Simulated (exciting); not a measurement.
# Al3Ag (Pm-3m) in exciting: equation of state

How stiff is Al3Ag in PBEsol, and what volume does it want? The cell is scaled to several volumes.

Program: exciting sodium. These are calculated values, not measurements. Logs are shortened: lines on timing, memory, paths and dates and some standing lists are left out, and cuts for length are marked.

## 1. Starting point

The structure is cubic, space group Pm-3m (No. 221). The conventional cell has a = 4.082 Å, b = 4.082 Å, c = 4.082 Å, α = 90.00°, β = 90.00°, γ = 90.00°. Ag (site symmetry m-3m) has 12 Al at 2.89 Å as nearest neighbours. Al (site symmetry 4/mmm) is surrounded by 4 Ag at 2.89 Å and 8 Al at 2.89 Å.

The cell comes from a database or a generator and needn't be the stable form of this composition.

## 2. Equation of state, PBEsol, 15.98 Å³/atom (volume scaled by 0.94)

The input, input.xml:

```xml
<input>
  <title>Al3Ag</title>
  <structure speciespath="./" tshift="false">
    <crystal scale="1">
      <basevect>7.555490589773 0.000000000000 0.000000000000</basevect>
      <basevect>0.000000000000 7.555490589773 0.000000000000</basevect>
      <basevect>0.000000000000 0.000000000000 7.555490589773</basevect>
    </crystal>
    <species speciesfile="Ag.xml" rmt="2.3">
      <atom coord="0.000000000000 0.000000000000 0.000000000000"/>
    </species>
    <species speciesfile="Al.xml" rmt="2">
      <atom coord="0.500000000000 0.500000000000 0.000000000000"/>
      <atom coord="0.500000000000 0.000000000000 0.500000000000"/>
      <atom coord="0.000000000000 0.500000000000 0.500000000000"/>
    </species>
  </structure>
  <groundstate do="fromscratch" ngridk="7 7 7" rgkmax="7.8" gmaxvr="14" lmaxapw="10" lmaxmat="10" lmaxvr="8" xctype="GGA_PBE_SOL" stype="Fermi Dirac" swidth="0.00183747" nempty="18" ValenceRelativity="iora*" epsengy="1e-05" epspot="1e-05" maxscl="60" outputlevel="normal"/>
</input>
```

Potentials or basis: all-electron LAPW+lo, shipped species files, valence relativity iora*.

Run with:

```sh
$ OMP_NUM_THREADS=1 exciting_smp
```

INFO.OUT:

```text
================================================================================
EXCITING SODIUM started
[... 10 lines left out ...]

 Lattice vectors (cartesian) :
      7.5554905898      0.0000000000      0.0000000000
      0.0000000000      7.5554905898      0.0000000000
      0.0000000000      0.0000000000      7.5554905898

 Reciprocal lattice vectors (cartesian) :
      0.8316052058      0.0000000000      0.0000000000
      0.0000000000      0.8316052058      0.0000000000
      0.0000000000      0.0000000000      0.8316052058

 Unit cell volume                           :     431.3084900161
 Brillouin zone volume                      :       0.5751108990

 Species :    1 (Ag)
     parameters loaded from                 :    Ag.xml
     name                                   :    silver
     nuclear charge                         :     -47.00000000
     electronic charge                      :      47.00000000
     atomic mass                            :  196631.69970000
     muffin-tin radius                      :       2.30000000
     # of radial points in muffin-tin       :     400

     atomic positions (lattice) :
       1 :   0.00000000  0.00000000  0.00000000

 Species :    2 (Al)
     parameters loaded from                 :    Al.xml
     name                                   :    aluminium
     nuclear charge                         :     -13.00000000
     electronic charge                      :      13.00000000
     atomic mass                            :   49184.33493000
     muffin-tin radius                      :       2.00000000
     # of radial points in muffin-tin       :     300

     atomic positions (lattice) :
       1 :   0.50000000  0.50000000  0.00000000
       2 :   0.50000000  0.00000000  0.50000000
       3 :   0.00000000  0.50000000  0.50000000

 Total number of atoms per unit cell        :       4

 Spin treatment                             :    spin-unpolarised

 Number of Bravais lattice symmetries       :      48
 Number of crystal symmetries               :      48

 k-point grid                               :       7    7    7
 Total number of k-points                   :      20
 k-point set is reduced with crystal symmetries

 R^MT_min * |G+k|_max (rgkmax)              :       7.80000000
 Species with R^MT_min                      :       2 (Al)
 Maximum |G+k| for APW functions            :       3.90000000
 Maximum |G| for potential and density      :      14.00000000

 G-vector grid sizes                        :      36    36    36
 Total number of G-vectors                  :   20005

 Maximum angular momentum used for
     APW functions                          :      10
     computing H and O matrix elements      :      10
     potential and density                  :       8
     inner part of muffin-tin               :       2

 Total nuclear charge                       :     -86.00000000
 Total electronic charge                    :      86.00000000
 Total core charge                          :      40.00000000
 Total valence charge                       :      46.00000000

 Number of empty states                     :      18
 Total number of valence states             :      42

 Maximum Hamiltonian size                   :     478
 Maximum number of plane-waves              :     444
 Total number of local-orbitals             :      34

 Exchange-correlation type                  :      22
[... 23 lines left out ...]
+ SCF iteration number :    1                                                  +
++++++++++++++++++++++++++++++++++++++++++++++++++++++++++++++++++++++++++++++++
 Total energy                               :     -6016.16201517
 _______________________________________________________________
 Fermi energy                               :         0.31588740
 Kinetic energy                             :      6305.04589073
 Coulomb energy                             :    -12120.48789907
 Exchange energy                            :      -196.10903736
 Correlation energy                         :        -4.61096947

 DOS at Fermi energy (states/Ha/cell)       :        12.83124418

 Electron charges :
     core                                   :        40.00000000
     core leakage                           :         0.00417836
     valence                                :        46.00000000
     interstitial                           :         8.55453407
     charge in muffin-tin spheres :
                  atom     1    Ag          :        44.71155044
                  atom     2    Al          :        10.91130516
                  atom     3    Al          :        10.91130516
                  atom     4    Al          :        10.91130516
     total charge in muffin-tins            :        77.44546593
     total charge                           :        86.00000000

++++++++++++++++++++++++++++++++++++++++++++++++++++++++++++++++++++++++++++++++
+ SCF iteration number :    2                                                  +
++++++++++++++++++++++++++++++++++++++++++++++++++++++++++++++++++++++++++++++++
 Total energy                               :     -6043.62376825
 _______________________________________________________________
 Fermi energy                               :         0.30658051
 Kinetic energy                             :      6288.15684074
 Coulomb energy                             :    -12130.34028227
 Exchange energy                            :      -196.81967521
 Correlation energy                         :        -4.62065150

 DOS at Fermi energy (states/Ha/cell)       :        20.87458858

 Electron charges :
     core                                   :        40.00000000
     core leakage                           :         0.00416083
     valence                                :        46.00000000
     interstitial                           :         8.07208855
     charge in muffin-tin spheres :
                  atom     1    Ag          :        45.34701478
                  atom     2    Al          :        10.86029889
                  atom     3    Al          :        10.86029889
                  atom     4    Al          :        10.86029889
     total charge in muffin-tins            :        77.92791145
     total charge                           :        86.00000000

 RMS change in effective potential (target) :  0.940018E-01  ( 0.100000E-04)
 Absolute change in total energy   (target) :   27.4618      ( 0.100000E-04)
 Charge distance                   (target) :  0.154657E-01  ( 0.100000E-04)

++++++++++++++++++++++++++++++++++++++++++++++++++++++++++++++++++++++++++++++++
+ SCF iteration number :    3                                                  +
++++++++++++++++++++++++++++++++++++++++++++++++++++++++++++++++++++++++++++++++
 Total energy                               :     -6042.47136349
 _______________________________________________________________
 Fermi energy                               :         0.30619647
 Kinetic energy                             :      6288.69421549
 Coulomb energy                             :    -12129.75588179
 Exchange energy                            :      -196.78944548
 Correlation energy                         :        -4.62025172

 DOS at Fermi energy (states/Ha/cell)       :        20.12477724

 Electron charges :
     core                                   :        40.00000000
     core leakage                           :         0.00414478
     valence                                :        46.00000000
     interstitial                           :         8.08424725
     charge in muffin-tin spheres :
                  atom     1    Ag          :        45.32533712
                  atom     2    Al          :        10.86347188
                  atom     3    Al          :        10.86347188
                  atom     4    Al          :        10.86347188
     total charge in muffin-tins            :        77.91575275
     total charge                           :        86.00000000
[... 348 lines left out ...]
 Electron charges :
     core                                   :        40.00000000
     core leakage                           :         0.00407652
     valence                                :        46.00000000
     interstitial                           :         8.07284377
     charge in muffin-tin spheres :
                  atom     1    Ag          :        45.31314659
                  atom     2    Al          :        10.87133655
                  atom     3    Al          :        10.87133655
                  atom     4    Al          :        10.87133655
     total charge in muffin-tins            :        77.92715623
     total charge                           :        86.00000000

 RMS change in effective potential (target) :  0.231433E-08  ( 0.100000E-04)
 Absolute change in total energy   (target) :  0.752825E-06  ( 0.100000E-04)
 Charge distance                   (target) :  0.656676E-09  ( 0.100000E-04)

++++++++++++++++++++++++++++++++++++++++++++++++++++++++++++++++++++++++++++++++
+ SCF iteration number :   16                                                  +
++++++++++++++++++++++++++++++++++++++++++++++++++++++++++++++++++++++++++++++++
 Total energy                               :     -6041.83028268
 _______________________________________________________________
 Fermi energy                               :         0.30262935
 Kinetic energy                             :      6288.51137170
 Coulomb energy                             :    -12128.94957494
 Exchange energy                            :      -196.77207039
 Correlation energy                         :        -4.62000905

 DOS at Fermi energy (states/Ha/cell)       :        19.88853872

 Electron charges :
     core                                   :        40.00000000
     core leakage                           :         0.00407652
     valence                                :        46.00000000
     interstitial                           :         8.07284376
     charge in muffin-tin spheres :
                  atom     1    Ag          :        45.31314660
                  atom     2    Al          :        10.87133655
                  atom     3    Al          :        10.87133655
                  atom     4    Al          :        10.87133655
     total charge in muffin-tins            :        77.92715624
     total charge                           :        86.00000000

 RMS change in effective potential (target) :  0.477750E-09  ( 0.100000E-04)
 Absolute change in total energy   (target) :  0.429803E-06  ( 0.100000E-04)
 Charge distance                   (target) :  0.179292E-09  ( 0.100000E-04)

++++++++++++++++++++++++++++++++++++++++++++++++++++++++++++++++++++++++++++++++
| Convergency criteria checked for the last 2 iterations                       +
| Convergence targets achieved. Performing final SCF iteration                 +
++++++++++++++++++++++++++++++++++++++++++++++++++++++++++++++++++++++++++++++++
 Total energy                               :     -6041.83028266
 _______________________________________________________________
 Fermi energy                               :         0.30262935
 Kinetic energy                             :      6288.51137171
 Coulomb energy                             :    -12128.94957492
 Exchange energy                            :      -196.77207039
 Correlation energy                         :        -4.62000905

 DOS at Fermi energy (states/Ha/cell)       :        19.88853872

 Electron charges :
     core                                   :        40.00000000
     core leakage                           :         0.00407652
     valence                                :        46.00000000
     interstitial                           :         8.07284376
     charge in muffin-tin spheres :
                  atom     1    Ag          :        45.31314660
                  atom     2    Al          :        10.87133655
                  atom     3    Al          :        10.87133655
                  atom     4    Al          :        10.87133655
     total charge in muffin-tins            :        77.92715624
     total charge                           :        86.00000000

++++++++++++++++++++++++++++++++++++++++++++++++++++++++++++++++++++++++++++++++
[... 12 lines left out ...]
| EXCITING SODIUM stopped                                                      =
================================================================================
```

Run time: 2.6 min. Hardware: 1 thread of Intel Xeon Platinum 8259CL at 2.50GHz (Skylake/Cascade Lake), shared host; peak memory 0.2 GiB.

What came out:

```
Free energy                                       : -164406.5840 eV
Band gap on the k mesh                            : none (metal or under the smearing width)
All electrons inside the program's atomic spheres : Ag 45.31; Al 10.87 (radii Ag 2.3, Al 2.0 bohr)
```

Caveat: the log's total energy holds no entropy term; the free energy is that total less TS from the occupations.

[end of part 1 of 2]
